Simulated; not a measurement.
**SnF4: one atom moved over a plane**

Aim: for SnF4, map the energy of atom 4 (F) over a plane.

Method: DFT r2SCAN, scalar-relativistic, plane waves, PAW.

### Step 1. The starting structure

It takes space group I4/mmm (No. 139, tetragonal). The conventional cell has a = 4.050 Å, b = 4.050 Å, c = 7.930 Å, α = 90.00°, β = 90.00°, γ = 90.00°. Sn (site symmetry 4/mmm) is surrounded by 6 F at 1.88 to 2.02 Å. F (site symmetry 4mm) has 1 Sn at 1.88 Å in its first shell of neighbours. Around F (site symmetry mmm) lie 2 Sn at 2.02 Å.

As a file:

```cif
data_structure
_symmetry_space_group_name_H-M 'P 1'
_symmetry_Int_Tables_number 1
_cell_length_a 4.8911
_cell_length_b 4.8911
_cell_length_c 4.8911
_cell_angle_alpha 131.085
_cell_angle_beta 131.085
_cell_angle_gamma 71.679
_cell_volume 65.04
loop_
_atom_site_label
_atom_site_type_symbol
_atom_site_fract_x
_atom_site_fract_y
_atom_site_fract_z
_atom_site_occupancy
Sn1 Sn 0.00000 0.00000 0.00000 1
F1 F 0.23700 0.23700 0.00000 1
F2 F 0.76300 0.76300 0.00000 1
F3 F 0.50000 0.00000 0.50000 1
F4 F 0.00000 0.50000 0.50000 1
```

Source of the structure: the Crystallography Open Database.

### Step 2. A first look at the start

File input.yaml:

```yaml
crystal:
  lattice:
    - [-2.025, 2.025, 3.965]
    - [2.025, -2.025, 3.965]
    - [2.025, 2.025, -3.965]
  atoms:
    - { symbol: Sn, position: [0.0, 0.0, 0.0] }
    - { symbol: F, position: [0.237, 0.237, 0.0] }
    - { symbol: F, position: [0.763, 0.763, 0.0] }
    - { symbol: F, position: [0.5, 0.0, 0.5] }
    - { symbol: F, position: [0.0, 0.5, 0.5] }
basis:
  ecutwfc: 500
kpoints:
  mp_grid: { grid: [6, 6, 6] }
hamiltonian:
  xc: r2scan
scf:
  occupations: { method: gaussian, width: 0.1 }
output:
  forces: true
  stress: true
  eigenvalues: true
```

Run with:

```bash
> dft run input.yaml --threads 1 --pin off --max-ram 2560MiB --backend cpu --events-out ev --progress --plain --runs-dir out
```

Standard output, cut to the lines that bear on the results:

```text
Warning: RAYON_NUM_THREADS=1 ignored (pool sized by the plan → 1); use --threads N
[...]
Pseudopotentials: kind: paw
Pseudopotential: Sn, paw, valence charge 14, recommended cutoff 500 eV (meta_gga), Sn.paw
Pseudopotential: F, paw, valence charge 7, recommended cutoff 500 eV (meta_gga), F.paw
Functional definition: r2SCAN
[...]
Crystal: 5 atoms, lattice volume = 65.036 Å³
Basis set: ecut = 500 eV, 1663 PW (Γ), exchange–correlation on 144×144×144 points (64 copies of the dense FFT grid, shifted against one another)
Bands: 26, of which v1, the nominal top of the filled ones, is band 21 counted from 1 (20 counted from 0)
Symmetry: 16 space group operations
Space group: I4/mmm (ITA 139), of the structure as read, at distance tolerance 4.0e-5 Å
k-points: 30 of 216
[...]
SCF iter   1: F=—  HF=-9279.124842 eV  |F-HF|=—  |Δ(HF+E_count)|=         —  Δρ=1.17e-2  dr2=7.70e-2  dr2_τ=1.60e-1  ethr=1.77e-3  ⟨swp⟩=6.0  Hψ=3764  notcnv=0
[...]
SCF iter   7: F=-9279.167435 eV  HF=-9279.167435 eV  |F-HF|=6.66e-9  |Δ(HF+E_count)|=   1.63e-7  Δρ=8.15e-6  dr2=3.26e-8  dr2_τ=2.80e-9  ethr=2.38e-10  ⟨swp⟩=6.9  Hψ=3522  notcnv=0
[...]
SCF converged after 7 iterations
Free energy (F): -9279.167435 eV
[...]
E sigma→0 (E₀):  -9279.167435 eV
Fermi energy:    4.260992 eV
[...]
--- Forces (eV/Å), atoms counted from 1 ---
  atom   1  Sn     0.00000000     0.00000000    -0.00000000
  atom   2  F      0.00000000     0.00000000     0.24038166
  atom   3  F      0.00000000     0.00000000    -0.24038166
  atom   4  F     -0.00000000     0.00000000    -0.00000000
  atom   5  F      0.00000000     0.00000000    -0.00000000
[...]
--- Stress (GPa, compression-positive) ---
        2.287329       0.000000       0.000000
        0.000000       2.287329       0.000000
        0.000000      -0.000000       1.854578
  P = ⅓ Tr σ = 2.1431 GPa (21.431 kbar)
--- Band table (eV; the first three rows and the last of 30) ---
  k-point 0: bands = ["-21.3082", "-21.2654", "-20.3845", "-18.9135", "-17.4238", "-17.2697", "-17.2697", "-16.2239", "-15.6882", "-3.2495", "-3.2495", "-1.7416", "-0.7465", "-0.1117", "-0.1117", "-0.0603", "0.8477", "0.8891", "0.8891", "1.8614", "1.8614", "6.4187", "14.7593", "16.0627", "16.0627"]
[...]
```

Run time: 6.9 s. Hardware: 1 thread of Oxide Virtual Turin-like (Zen 5), shared host; peak memory 0.6 GiB.

The cell is taken as given, not relaxed at this level.

### Step 3. Zero of the scan

input.yaml, as its differences from that of step 2:

```diff
@@ -14,3 +14,3 @@
 kpoints:
-  mp_grid: { grid: [6, 6, 6] }
+  mp_grid: { grid: [8, 8, 8] }
 hamiltonian:
@@ -18,3 +18,3 @@
 scf:
-  occupations: { method: gaussian, width: 0.1 }
+  occupations: { method: gaussian, width: 0.05 }
 output:
@@ -23 +23,5 @@
   eigenvalues: true
+  write_density: true
+  write_potential: true
+  elf: true
+  volumetric_format: npy
```

Run with:

```bash
> dft run input.yaml --threads 1 --pin off --max-ram 2560MiB --backend cpu --events-out ev --progress --plain --runs-dir out
```

Standard output, cut to the lines that bear on the results:

```text
Warning: RAYON_NUM_THREADS=1 ignored (pool sized by the plan → 1); use --threads N
[...]
[... 4 set-up lines as earlier in the session ...]
[...]
Crystal: 5 atoms, lattice volume = 65.036 Å³
Basis set: ecut = 500 eV, 1663 PW (Γ), exchange–correlation on 144×144×144 points (64 copies of the dense FFT grid, shifted against one another)
Bands: 26, of which v1, the nominal top of the filled ones, is band 21 counted from 1 (20 counted from 0)
[... 2 set-up lines as earlier in the session ...]
k-points: 59 of 512
[...]
SCF iter   1: F=—  HF=-9279.124781 eV  |F-HF|=—  |Δ(HF+E_count)|=         —  Δρ=1.17e-2  dr2=7.70e-2  dr2_τ=1.60e-1  ethr=1.77e-3  ⟨swp⟩=6.1  Hψ=7551  notcnv=0
[...]
SCF iter   7: F=-9279.167416 eV  HF=-9279.167416 eV  |F-HF|=6.49e-9  |Δ(HF+E_count)|=   1.62e-7  Δρ=8.10e-6  dr2=3.23e-8  dr2_τ=2.79e-9  ethr=2.38e-10  ⟨swp⟩=13.3  Hψ=11457  notcnv=0
[...]
SCF converged after 7 iterations
Free energy (F): -9279.167416 eV
[...]
E sigma→0 (E₀):  -9279.167416 eV
Fermi energy:    4.260393 eV
[...]
--- Forces (eV/Å), atoms counted from 1 ---
  atom   1  Sn     0.00000000     0.00000000     0.00000000
  atom   2  F      0.00000000    -0.00000000     0.24039679
  atom   3  F      0.00000000     0.00000000    -0.24039679
  atom   4  F     -0.00000000     0.00000000     0.00000000
  atom   5  F      0.00000000     0.00000000     0.00000000
[...]
--- Stress (GPa, compression-positive) ---
        2.287359       0.000000       0.000000
        0.000000       2.287359       0.000000
        0.000000       0.000000       1.854949
  P = ⅓ Tr σ = 2.1432 GPa (21.432 kbar)
--- Band table (eV; the first three rows and the last of 59) ---
[... band rows left out ...]
[...]
```

It took 10 s on 1 thread of Oxide Virtual Turin-like (Zen 5), shared host; peak memory 0.63 GiB.

Axes a, b and c in the maps are those of this run's conventional cell (a, b, c = 4.050, 4.050, 7.930 Å).

Density in a lattice plane of the grid's cell (edges 4.05 and 7.93 Å, at 0.000 of the third edge), which holds Sn and F.

Ten even steps from ' ' (0.01 e/Å³) to '@' (17.20 e/Å³):
```
==::      ..--..      ::
                        
                        
==::                  ::
##==                  ==
::..                  ..
                        
                        
          ..--..        
          ==%%==        
          ..--..        
                        
                        
::..                  ..
##==                  ==
==::                  ::
                        
                        
==::      ..--..      ::
@@++..    ==%%==    ..++
```
Columns run along the first of these edges and rows up along the second, over one cell in 12 and 20 even steps from the bottom left corner. Atoms in the plane (fractional): Sn at (0.00, 0.00), F at (0.00, 0.24), F at (0.00, 0.76), F at (0.50, 0.50), F at (0.50, 0.00).

ELF in the same plane.

Values, 12 rows by 6 columns:
```
0.10 0.16 0.43 0.81 0.43 0.16
0.71 0.57 0.03 0.11 0.03 0.57
0.49 0.81 0.10 0.00 0.10 0.81
0.72 0.43 0.01 0.11 0.01 0.43
0.04 0.01 0.56 0.81 0.57 0.01
0.00 0.11 0.80 0.41 0.80 0.11
0.04 0.01 0.57 0.81 0.56 0.01
0.72 0.43 0.01 0.11 0.01 0.43
0.49 0.81 0.10 0.00 0.10 0.81
0.71 0.57 0.03 0.11 0.03 0.57
0.10 0.16 0.43 0.81 0.43 0.16
0.00 0.13 0.68 0.41 0.68 0.13
```
Columns run along the first of these edges and rows up along the second, over one cell in 6 and 12 even steps from the bottom left corner. Atoms in the plane (fractional): Sn at (0.00, 0.00), F at (0.00, 0.24), F at (0.00, 0.76), F at (0.50, 0.50), F at (0.50, 0.00).

Both are smooth fields of the valence electrons: close to the nuclei they are not physical.

The highest ELF values outside the cores: 0.84 beside F, off the lines to its neighbours, 0.6 Å from F; 0.83 in the shell around F, 0.6 Å from F.

The reference gives a free energy of -9279.1674 eV, pressure 2.14 GPa, largest force 0.240 eV/Å and gap on the mesh 4.32 eV.

### Step 4. Setting up one atom moved over a plane

Atom 4 (F) is moved by p along (0.707, 0.707, 0.000) and q along (0.000, 0.000, 1.000) (Å), all else fixed; its images in the other cells move with it. Points alike by symmetry are run once.

### Step 5. p = -0.200, q = -0.200

input.yaml, as its differences from that of step 3:

```diff
@@ -9,3 +9,3 @@
     - { symbol: F, position: [0.763, 0.763, 0.0] }
-    - { symbol: F, position: [0.5, 0.0, 0.5] }
+    - { symbol: F, position: [0.4398604656, -0.0601395344, 0.4301622932] }
     - { symbol: F, position: [0.0, 0.5, 0.5] }
@@ -23,5 +23 @@
   eigenvalues: true
-  write_density: true
-  write_potential: true
-  elf: true
-  volumetric_format: npy
```

Run with:

```bash
> dft run input.yaml --threads 1 --pin off --max-ram 2560MiB --backend cpu --events-out ev --progress --plain --runs-dir out
```

Standard output, cut to the lines that bear on the results:

```text
Warning: RAYON_NUM_THREADS=1 ignored (pool sized by the plan → 1); use --threads N
[...]
[... 4 set-up lines as earlier in the session ...]
[...]
Crystal: 5 atoms, lattice volume = 65.036 Å³
Basis set: ecut = 500 eV, 1663 PW (Γ), exchange–correlation on 144×144×144 points (64 copies of the dense FFT grid, shifted against one another)
Bands: 26, of which v1, the nominal top of the filled ones, is band 21 counted from 1 (20 counted from 0)
Symmetry: 1 space group operations
Space group: P1 (ITA 1), of the structure as read, at distance tolerance 4.0e-5 Å
k-points: 260 of 512 (time reversal used)
[...]
SCF iter   1: F=—  HF=-9278.852346 eV  |F-HF|=—  |Δ(HF+E_count)|=         —  Δρ=1.18e-2  dr2=7.79e-2  dr2_τ=1.66e-1  ethr=1.77e-3  ⟨swp⟩=6.1  Hψ=33956  notcnv=0
[...]
SCF iter   8: F=-9278.897418 eV  HF=-9278.897418 eV  |F-HF|=3.51e-10  |Δ(HF+E_count)|=   1.87e-8  Δρ=4.20e-6  dr2=6.97e-9  dr2_τ=9.43e-10  ethr=2.38e-10  ⟨swp⟩=5.1  Hψ=23274  notcnv=0
[...]
SCF converged after 8 iterations
Free energy (F): -9278.897418 eV
[...]
E sigma→0 (E₀):  -9278.897418 eV
Fermi energy:    4.244035 eV
[...]
--- Forces (eV/Å), atoms counted from 1 ---
  atom   1  Sn     0.05951695    -2.10781304     0.02061692
  atom   2  F     -0.04065810    -0.18501059     0.01829221
  atom   3  F      0.03194115    -0.37722119    -0.55409782
  atom   4  F      0.19839636     2.90936672     0.48182496
  atom   5  F     -0.24918746    -0.23933440     0.03339722
[...]
--- Stress (GPa, compression-positive) ---
        2.709871      -0.671654       0.047586
       -0.671654       6.740637      -0.621675
        0.047587      -0.621674       2.382031
  P = ⅓ Tr σ = 3.9442 GPa (39.442 kbar)
--- Band table (eV; the first three rows and the last of 260) ---
[... band rows left out ...]
[...]
```

It took 65 s on 1 thread of Oxide Virtual Turin-like (Zen 5), shared host; peak memory 0.82 GiB.

### Step 6. At p = -0.200, q = 0.000

input.yaml, as its differences from that of step 5:

```diff
@@ -9,3 +9,3 @@
     - { symbol: F, position: [0.763, 0.763, 0.0] }
-    - { symbol: F, position: [0.4398604656, -0.0601395344, 0.4301622932] }
+    - { symbol: F, position: [0.4650811466, -0.0349188534, 0.4301622932] }
     - { symbol: F, position: [0.0, 0.5, 0.5] }
```

Run with:

```bash
> dft run input.yaml --threads 1 --pin off --max-ram 2560MiB --backend cpu --events-out ev --progress --plain --runs-dir out
```

Standard output, cut to the lines that bear on the results:

```text
Warning: RAYON_NUM_THREADS=1 ignored (pool sized by the plan → 1); use --threads N
[...]
[... 4 set-up lines as earlier in the session ...]
[...]
Crystal: 5 atoms, lattice volume = 65.036 Å³
Basis set: ecut = 500 eV, 1663 PW (Γ), exchange–correlation on 144×144×144 points (64 copies of the dense FFT grid, shifted against one another)
Bands: 26, of which v1, the nominal top of the filled ones, is band 21 counted from 1 (20 counted from 0)
Symmetry: 2 space group operations
Space group: Cm (ITA 8), of the structure as read, at distance tolerance 4.0e-5 Å
k-points: 150 of 512 (time reversal used)
[...]
SCF iter   1: F=—  HF=-9278.898316 eV  |F-HF|=—  |Δ(HF+E_count)|=         —  Δρ=1.17e-2  dr2=7.69e-2  dr2_τ=1.66e-1  ethr=1.77e-3  ⟨swp⟩=6.1  Hψ=19504  notcnv=0
[...]
SCF iter   7: F=-9278.943443 eV  HF=-9278.943443 eV  |F-HF|=6.21e-9  |Δ(HF+E_count)|=   1.82e-7  Δρ=8.37e-6  dr2=3.28e-8  dr2_τ=3.08e-9  ethr=2.38e-10  ⟨swp⟩=7.0  Hψ=17772  notcnv=0
[...]
SCF converged after 7 iterations
Free energy (F): -9278.943443 eV
[...]
E sigma→0 (E₀):  -9278.943443 eV
Fermi energy:    4.247421 eV
[...]
--- Forces (eV/Å), atoms counted from 1 ---
  atom   1  Sn     0.08556777    -2.30832797     0.00000000
  atom   2  F     -0.00036585    -0.26341285     0.28049399
  atom   3  F     -0.00036585    -0.26341285    -0.28049399
  atom   4  F      0.16677385     3.07992423     0.00000000
  atom   5  F     -0.25161967    -0.24475593     0.00000000
[...]
--- Stress (GPa, compression-positive) ---
        2.535556      -0.715090       0.000000
       -0.715089       7.792951       0.000000
        0.000000       0.000000       2.316629
  P = ⅓ Tr σ = 4.2150 GPa (42.150 kbar)
--- Band table (eV; the first three rows and the last of 150) ---
[... band rows left out ...]
[...]
```

Run time: 26 s. Hardware: 1 thread of Oxide Virtual Turin-like (Zen 5), shared host; peak memory 0.67 GiB.

### Step 7. Point p = 0.000, q = -0.200

input.yaml, as its differences from that of step 6:

```diff
@@ -9,3 +9,3 @@
     - { symbol: F, position: [0.763, 0.763, 0.0] }
-    - { symbol: F, position: [0.4650811466, -0.0349188534, 0.4301622932] }
+    - { symbol: F, position: [0.474779319, -0.025220681, 0.5] }
     - { symbol: F, position: [0.0, 0.5, 0.5] }
```

Run with:

```bash
> dft run input.yaml --threads 1 --pin off --max-ram 2560MiB --backend cpu --events-out ev --progress --plain --runs-dir out
```

Standard output, cut to the lines that bear on the results:

```text
[...]
SCF converged after 8 iterations
Free energy (F): -9279.112030 eV
[...]
E sigma→0 (E₀):  -9279.112030 eV
Fermi energy:    4.256552 eV
[...]
--- Forces (eV/Å), atoms counted from 1 ---
  atom   1  Sn     0.00000000     0.00000000    -0.09709846
  atom   2  F      0.00000000     0.00000000    -0.00585697
  atom   3  F      0.00000000     0.00000000    -0.49629278
  atom   4  F      0.00000000     0.00000000     0.57054516
  atom   5  F      0.00000000     0.00000000     0.02873974
[...]
--- Stress (GPa, compression-positive) ---
        2.473645       0.000000       0.000000
        0.000000       1.533079       0.000000
        0.000000       0.000000       1.842237
  P = ⅓ Tr σ = 1.9497 GPa (19.497 kbar)
--- Band table (eV; the first three rows and the last of 95) ---
  k-point 0: bands = ["-21.2925", "-21.1587", "-20.3881", "-18.9052", "-17.4260", "-17.2814", "-17.2722", "-16.2508", "-15.6953", "-3.2407", "-3.0921", "-1.7312", "-0.7637", "-0.1118", "-0.0589", "0.0038", "0.8661", "0.8872", "0.9247", "1.8709", "1.8998", "6.3998", "14.7283", "15.8050", "16.0007"]
[...]
```

Wall time 35 s (1 thread of Oxide Virtual Turin-like (Zen 5), shared host); peak memory 0.63 GiB.

### Step 8. Point p = -0.200, q = -0.100

input.yaml, as its differences from that of step 7:

```diff
@@ -9,3 +9,3 @@
     - { symbol: F, position: [0.763, 0.763, 0.0] }
-    - { symbol: F, position: [0.474779319, -0.025220681, 0.5] }
+    - { symbol: F, position: [0.4524708061, -0.0475291939, 0.4301622932] }
     - { symbol: F, position: [0.0, 0.5, 0.5] }
```

Run with:

```bash
> dft run input.yaml --threads 1 --pin off --max-ram 2560MiB --backend cpu --events-out ev --progress --plain --runs-dir out
```

Standard output, cut to the lines that bear on the results:

```text
[...]
SCF converged after 7 iterations
Free energy (F): -9278.932346 eV
[...]
E sigma→0 (E₀):  -9278.932346 eV
Fermi energy:    4.246533 eV
[...]
--- Forces (eV/Å), atoms counted from 1 ---
  atom   1  Sn     0.07889938    -2.25682012     0.02288894
  atom   2  F     -0.01882607    -0.22096090     0.14962700
  atom   3  F      0.01615811    -0.31463195    -0.41420515
  atom   4  F      0.17476366     3.03581733     0.22472347
  atom   5  F     -0.25100362    -0.24339671     0.01693564
[...]
--- Stress (GPa, compression-positive) ---
        2.578175      -0.703696       0.025093
       -0.703695       7.518945      -0.351772
        0.025095      -0.351772       2.336302
  P = ⅓ Tr σ = 4.1445 GPa (41.445 kbar)
--- Band table (eV; the first three rows and the last of 260) ---
  k-point 0: bands = ["-21.4224", "-21.2660", "-20.3732", "-18.9065", "-17.4027", "-17.2490", "-17.2368", "-16.1736", "-15.6551", "-3.2450", "-3.1738", "-1.7617", "-0.8059", "-0.0890", "-0.0540", "-0.0261", "0.7668", "0.8961", "1.0131", "1.8648", "1.8790", "6.3833", "14.6387", "15.9786", "16.1005"]
[...]
```

It took 51 s on 1 thread of Oxide Virtual Turin-like (Zen 5), shared host; peak memory 0.82 GiB.

### Step 9. At p = -0.100, q = -0.200

input.yaml, as its differences from that of step 8:

```diff
@@ -9,3 +9,3 @@
     - { symbol: F, position: [0.763, 0.763, 0.0] }
-    - { symbol: F, position: [0.4524708061, -0.0475291939, 0.4301622932] }
+    - { symbol: F, position: [0.4573198923, -0.0426801077, 0.4650811466] }
     - { symbol: F, position: [0.0, 0.5, 0.5] }
@@ -23 +23,5 @@
   eigenvalues: true
+  write_density: true
+  write_potential: true
+  elf: true
+  volumetric_format: npy
```

Run with:

```bash
> dft run input.yaml --threads 1 --pin off --max-ram 2560MiB --backend cpu --events-out ev --progress --plain --runs-dir out
```

Standard output, cut to the lines that bear on the results:

```text
Warning: RAYON_NUM_THREADS=1 ignored (pool sized by the plan → 1); use --threads N
[...]
[... 4 set-up lines as earlier in the session ...]
[...]
Crystal: 5 atoms, lattice volume = 65.036 Å³
Basis set: ecut = 500 eV, 1663 PW (Γ), exchange–correlation on 144×144×144 points (64 copies of the dense FFT grid, shifted against one another)
Bands: 26, of which v1, the nominal top of the filled ones, is band 21 counted from 1 (20 counted from 0)
[... 2 set-up lines as earlier in the session ...]
k-points: 260 of 512 (time reversal used)
[...]
SCF iter   1: F=—  HF=-9279.016179 eV  |F-HF|=—  |Δ(HF+E_count)|=         —  Δρ=1.18e-2  dr2=7.78e-2  dr2_τ=1.62e-1  ethr=1.77e-3  ⟨swp⟩=6.1  Hψ=33571  notcnv=0
[...]
SCF iter   8: F=-9279.059353 eV  HF=-9279.059353 eV  |F-HF|=2.98e-10  |Δ(HF+E_count)|=   2.08e-8  Δρ=4.15e-6  dr2=6.92e-9  dr2_τ=9.28e-10  ethr=2.38e-10  ⟨swp⟩=8.3  Hψ=41409  notcnv=0
[...]
SCF converged after 8 iterations
Free energy (F): -9279.059353 eV
[...]
E sigma→0 (E₀):  -9279.059353 eV
Fermi energy:    4.253307 eV
[...]
--- Forces (eV/Å), atoms counted from 1 ---
  atom   1  Sn    -0.00329984    -0.97032024    -0.06835266
  atom   2  F     -0.02079219    -0.09430987     0.00028839
  atom   3  F      0.01462116    -0.19055431    -0.51094328
  atom   4  F      0.12804319     1.37120724     0.54919953
  atom   5  F     -0.11856650    -0.11603009     0.02984592
[...]
--- Stress (GPa, compression-positive) ---
        2.525975      -0.154918       0.014853
       -0.154920       2.838436      -0.267069
        0.014854      -0.267069       1.978336
  P = ⅓ Tr σ = 2.4476 GPa (24.476 kbar)
--- Band table (eV; the first three rows and the last of 260) ---
[... band rows left out ...]
[...]
```

Run time: 1.8 min. Hardware: 1 thread of Oxide Virtual Turin-like (Zen 5), shared host; peak memory 0.8 GiB.

Density in a lattice plane of the grid's cell (edges 4.89 and 4.89 Å, at 0.000 of the third edge), which holds Sn and F.

Ten even steps from '0' (0.01 e/Å³) to '9' (17.19 e/Å³):
```
764200000000000000000125
332100000000000001100012
111000000000000013321000
000000000000000125652100
000000000000000025764100
000000000000000012453100
000000000000000000111000
000000000000000000000000
000000000000000000000000
000000000000000000000000
000000000000000000000000
000000000000000000000000
000011100000000000000000
000135421000000000000000
000146742000000000000000
000125652100000000000000
100012331000000000000011
321000110000000000000123
752100000000000000000246
984100000000000000000148
```
Columns run along the first of these edges and rows up along the second, over one cell in 24 and 20 even steps from the bottom left corner. Atoms in the plane (fractional): Sn at (0.00, 0.00), F at (0.24, 0.24), F at (0.76, 0.76).

ELF in the same plane.

Values, 12 rows by 12 columns:
```
0.02 0.04 0.20 0.10 0.04 0.01 0.08 0.55 0.75 0.71 0.30 0.11
0.18 0.19 0.16 0.06 0.03 0.01 0.16 0.71 0.82 0.67 0.74 0.30
0.17 0.09 0.06 0.04 0.02 0.01 0.08 0.62 0.80 0.52 0.68 0.71
0.27 0.03 0.03 0.03 0.02 0.01 0.01 0.31 0.72 0.80 0.82 0.76
0.12 0.01 0.01 0.01 0.01 0.01 0.00 0.04 0.31 0.62 0.71 0.55
0.01 0.07 0.13 0.05 0.01 0.00 0.00 0.00 0.02 0.08 0.16 0.08
0.13 0.55 0.70 0.59 0.27 0.03 0.00 0.00 0.01 0.01 0.01 0.02
0.32 0.75 0.82 0.80 0.71 0.29 0.01 0.01 0.02 0.02 0.03 0.05
0.19 0.71 0.67 0.52 0.80 0.60 0.07 0.01 0.02 0.04 0.07 0.11
0.18 0.30 0.73 0.67 0.82 0.71 0.14 0.01 0.03 0.07 0.18 0.20
0.02 0.11 0.30 0.71 0.76 0.55 0.07 0.01 0.04 0.10 0.20 0.04
0.00 0.02 0.18 0.18 0.31 0.13 0.02 0.13 0.30 0.18 0.18 0.02
```
Columns run along the first of these edges and rows up along the second, over one cell in 12 and 12 even steps from the bottom left corner. Atoms in the plane (fractional): Sn at (0.00, 0.00), F at (0.24, 0.24), F at (0.76, 0.76).

Both are smooth fields of the valence electrons: close to the nuclei they are not physical.

Maxima of ELF outside the ion cores: 0.84 beside F, off the lines to its neighbours, 0.6 Å from F; 0.84 in the shell around F, 0.6 Å from F.

(Continued in part 2 of 2.)
